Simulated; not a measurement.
# CH7NSSi: reading failed and doubtful runs

3 inputs were typed for CH7NSSi. Each is run as it stands; the log then has to tell whether the result can be used.

Method: the settings change from run to run; program: unnamed code, Gaussian basis.

## Step 1: The geometry

The geometry comes from an earlier relaxation with PBE0-D4 in a triple-zeta def2 set; it is a stationary point, not always the lowest conformer.

11 atoms, charge 0, spin multiplicity 1.

Atoms are counted from 1 here; the program's logs count them from 0.

Bond lengths: N1–C2 1.438 Å, N1–H5 1.012 Å, N1–H6 1.011 Å, C2–S3 1.833 Å, C2–H7 1.091 Å, C2–H8 1.099 Å, S3–Si4 2.124 Å, Si4–H9 1.489 Å, Si4–H10 1.483 Å, Si4–H11 1.488 Å. Angles: C2–N1–H5 111.1°, C2–N1–H6 111.4°, H5–N1–H6 108.8°, N1–C2–S3 108.0°, N1–C2–H7 108.9°, N1–C2–H8 115.3°, S3–C2–H7 108.3°, S3–C2–H8 107.9°, H7–C2–H8 108.2°, C2–S3–Si4 99.2°, S3–Si4–H9 110.7°, S3–Si4–H10 106.2°, S3–Si4–H11 112.4°, H9–Si4–H10 110.4°, H9–Si4–H11 107.7°, H10–Si4–H11 109.5°.

## Step 2: Try 1

File in.yaml:

```yaml
crystal:
  periodic: [false, false, false]
  atoms:
    - {symbol: N, position_ang: [-0.875209, 2.047809, 0.020241]}
    - {symbol: C, position_ang: [-0.230322, 0.846103, -0.435844]}
    - {symbol: S, position_ang: [0.908107, 0.277902, 0.883503]}
    - {symbol: Si, position_ang: [0.919040, -1.801797, 0.451004]}
    - {symbol: H, position_ang: [-1.347737, 2.518769, -0.740184]}
    - {symbol: H, position_ang: [-1.546934, 1.851156, 0.750470]}
    - {symbol: H, position_ang: [0.361538, 1.077554, -1.322638]}
    - {symbol: H, position_ang: [-0.906263, 0.014973, -0.680906]}
    - {symbol: H, position_ang: [-0.464277, -2.351279, 0.474090]}
    - {symbol: H, position_ang: [1.744696, -2.438574, 1.505802]}
    - {symbol: H, position_ang: [-0.875209, 2.047809, 0.020241]}
basis:
  gaussian: {orbitals: def2-TZVPP}
total_charge: -1
magnetization: {spin_polarized: true, initial_magnetization: 1}
hamiltonian: {xc: {name: PBE-QIDH}, pseudopotentials: {relativity: none}}
```

The run is started by

```console
$ dft run in.yaml --threads 4 --pin off --events-out ev --progress --plain --max-ram 10444MiB
```

The log of the run:

```text
Error: two nuclei lie on one point
```

Run time: 0.05 s. Hardware: 4 threads of Intel Xeon at 2.60GHz, shared host.

**Diagnosis.** Refused before any calculation. One atom was put on top of another. The shortest distance is 0.00 Å (N1–H11), against 1.01 Å in the relaxed molecule. It also asks for charge -1 and multiplicity 2, another species or state than the molecule above. To mend it, restore the atom's position, and set charge and spin to those of the species named.

## Step 3: Try 2

File in.yaml:

```yaml
crystal:
  periodic: [false, false, false]
  atoms:
    - {symbol: N, position_ang: [-1.653906, 3.869800, 0.038250]}
    - {symbol: C, position_ang: [-0.435247, 1.598904, -0.823626]}
    - {symbol: S, position_ang: [1.716075, 0.525159, 1.669579]}
    - {symbol: Si, position_ang: [1.736734, -3.404905, 0.852275]}
    - {symbol: H, position_ang: [-2.546854, 4.759785, -1.398745]}
    - {symbol: H, position_ang: [-2.923283, 3.498179, 1.418183]}
    - {symbol: H, position_ang: [0.683209, 2.036282, -2.499424]}
    - {symbol: H, position_ang: [-1.712590, 0.028296, -1.286726]}
    - {symbol: H, position_ang: [-0.877356, -4.443276, 0.895901]}
    - {symbol: H, position_ang: [3.296998, -4.608239, 2.845554]}
    - {symbol: H, position_ang: [2.840186, -3.967509, -1.672483]}
basis:
  gaussian: {orbitals: pcseg-2, nuclear_model: gaussian}
total_charge: 1
magnetization: {spin_polarized: true, initial_magnetization: 1}
hamiltonian: {xc: {name: B2PLYP}}
output: {forces: true}
```

Same command.

The log of the run:

```text
Functional definition: B2PLYP
  name "B2PLYP"
  cite "Grimme, J. Chem. Phys. 124, 034108 (2006) doi:10.1063/1.2148954"
  cite "Becke, Phys. Rev. A 38, 3098 (1988) doi:10.1103/PhysRevA.38.3098"
  cite "Lee, Yang & Parr, Phys. Rev. B 37, 785 (1988) doi:10.1103/PhysRevB.37.785"
  parameter a = 0.53
  parameter c = 0.27
  exchange = (1 - a)*b88_x + a*exact_x
  correlation = (1 - c)*lyp_c + c*(mp2_os + mp2_ss)
1275 factors; integrals over basis functions are off by at most 1.3e-3 eV
mean field evaluation 1: about -21224.7688 eV, gradient 7.5e1 eV
mean field evaluation 2: about -21224.8185 eV, gradient 7.4e1 eV
mean field evaluation 4: about -21089.9570 eV, gradient 9.6e1 eV
mean field evaluation 8: about -21245.7370 eV, gradient 6.7e1 eV
mean field evaluation 16: about -21302.0103 eV, gradient 7.5e-1 eV
mean field evaluation 32: about -21302.0381 eV, gradient 1.4e-8 eV
mean field evaluation 64: about -21301.8280 eV, gradient 8.1e-2 eV
mean field evaluation 96: about -21301.6690 eV, gradient 2.1e-2 eV
mean field evaluation 128: about -21301.6691 eV, gradient 1.3e-4 eV
mean field evaluation 160: about -21297.3794 eV, gradient 1.2e1 eV
mean field evaluation 192: about -21302.0378 eV, gradient 2.1e-2 eV
mean field evaluation 224: about -21282.5844 eV, gradient 3.9e1 eV
mean field evaluation 256: about -21291.8168 eV, gradient 7.6e0 eV
mean field -21302.03814137 eV, -782.8354626554 hartree, gradient 1.4e-8 eV, S^2 6.233719; 8 other end points of the search recorded, 0 dependent functions left out
12 core orbitals not correlated: weight in the atoms' cores, before any rotation towards them, 1.000 or more for the frozen orbitals, at most 0.000 for the correlated occupied ones
reference -21302.03849779 eV, -782.8354757536 hartree; 13, 12 occupied and 201, 202 virtual orbitals, 1275 factors
second order -12.88513774 eV of doubles, -0.00000000 eV of singles
the calculation of the forces begins
Total energy: -21305.51748498 eV, -782.9633261747 hartree
Atom 0 at    -1.653906     3.869800     0.038250 Å, force    -1.760218     0.170295    -0.177916 eV/Å
Atom 1 at    -0.435247     1.598904    -0.823626 Å, force     0.093901    -0.827361    -1.513864 eV/Å
Atom 2 at     1.716075     0.525159     1.669579 Å, force    -0.173862    -0.309963    -0.268434 eV/Å
Atom 3 at     1.736734    -3.404905     0.852275 Å, force     0.425586    -0.071809     0.162866 eV/Å
Atom 4 at    -2.546854     4.759785    -1.398745 Å, force     0.759152    -0.833468     1.410131 eV/Å
Atom 5 at    -2.923283     3.498179     1.418183 Å, force     1.114534     0.403622    -1.337562 eV/Å
Atom 6 at     0.683209     2.036282    -2.499424 Å, force    -1.034028    -0.364722     1.455554 eV/Å
Atom 7 at    -1.712590     0.028296    -1.286726 Å, force     1.010912     1.327655     0.347881 eV/Å
Atom 8 at    -0.877356    -4.443276     0.895901 Å, force     0.204282     0.080122    -0.029861 eV/Å
Atom 9 at     3.296998    -4.608239     2.845554 Å, force    -0.401355     0.312463    -0.458808 eV/Å
Atom 10 at     2.840186    -3.967509    -1.672483 Å, force    -0.238902     0.113166     0.410012 eV/Å
Dipole moment:     0.625835    -2.602412     0.114255 e Å
```

Wall time 48 s (4 threads of Intel Xeon at 2.60GHz, shared host); peak memory 1.3 GiB.

Diagnosis: It ended without an error, which proves nothing about the input. The coordinates are in bohr but typed as ångström. The shortest distance is 1.91 Å (N1–H6), against 1.01 Å in the relaxed molecule. It also asks for charge 1 and multiplicity 2, another species or state than the molecule above. Its energy is no property of the relaxed molecule. Cure: take the coordinates from the file in ångström, and set charge and spin to those of the species named.

## Step 4: Try 3

File in.yaml:

```yaml
crystal:
  periodic: [false, false, false]
  atoms:
    - {symbol: N, position_ang: [-0.875209, 2.047809, 0.020241]}
    - {symbol: C, position_ang: [-0.230322, 0.846103, -0.435844]}
    - {symbol: S, position_ang: [0.908107, 0.277902, 0.883503]}
    - {symbol: Si, position_ang: [0.919040, -1.801797, 0.451004]}
    - {symbol: H, position_ang: [-1.347737, 2.518769, -0.740184]}
    - {symbol: H, position_ang: [-1.546934, 1.851156, 0.750470]}
    - {symbol: H, position_ang: [0.361538, 1.077554, -1.322638]}
    - {symbol: H, position_ang: [-0.906263, 0.014973, -0.680906]}
    - {symbol: H, position_ang: [-0.464277, -2.351279, 0.474090]}
    - {symbol: H, position_ang: [1.744696, -2.438574, 1.505802]}
    - {symbol: H, position_ang: [1.502961, -2.099515, -0.885039]}
basis:
  gaussian: {orbitals: cc-pVTZ-DK}
hamiltonian: {xc: {name: M06-2X}}
accuracy: high
output: {forces: true}
```

Same command.

The log of the run:

```text
Error: YAML parse error: error: line 17 column 19: hamiltonian.xc: no functional is named "M06-2X"; the names, which are not case-sensitive, are SVWN5, SPW92, PBE, PBE0, PBEsol, revPBE, revPBE0, RPBE, rPW86-PBE, HSE06, wPBEh, LC-wPBE, HISS, HF, BLYP, B3LYP, B3LYP5, BHLYP, CAM-B3LYP, r2SCAN, r2SCANh, r2SCAN0, r2SCAN50, B97, wB97, wB97X, wB97X-V, B97M-V, wB97M-V, B2PLYP, B2GP-PLYP, PBE0-DH, PBE-QIDH
  --> <input>:17:19
   |
15 | basis:
16 |   gaussian: {orbitals: cc-pVTZ-DK}
17 | hamiltonian: {xc: {name: M06-2X}}
   |                   ^ hamiltonian.xc: no functional is named "M06-2X"; the names, which are not case-sensitive, are SVWN5, SPW92, PBE, PBE0, PBEsol, revPBE, revPBE0, RPBE, rPW86-PBE, HSE06, wPBEh, LC-wPBE, HISS, HF, BLYP, B3LYP, B3LYP5, BHLYP, CAM-B3LYP, r2SCAN, r2SCANh, r2SCAN0, r2SCAN50, B97, wB97, wB97X, wB97X-V, B97M-V, wB97M-V, B2PLYP, B2GP-PLYP, PBE0-DH, PBE-QIDH
18 | accuracy: high
19 | output: {forces: true}
   |
```

Run time: 0.05 s. Hardware: 4 threads of Intel Xeon at 2.60GHz, shared host.

**Diagnosis.** The program refused the input. The method's name isn't one that the program takes here. Cure: name a functional that the program knows.

## Step 5: Summary

```
try                level      ended                                                    cause    time
  1  PBE-QIDH/def2-TZVPP    refused                       one atom was put on top of another  0.05 s
  2       B2PLYP/pcseg-2  converged        the coordinates are in bohr but typed as ångström    48 s
  3    M06-2X/cc-pVTZ-DK    refused  the method's name isn't one that the program takes here  0.05 s
```

2 refused, 1 converged. A refusal costs next to no computing time. The dangerous case is the input that converges on a wrong geometry, charge, spin, basis or grid: often only a look at the input shows it.
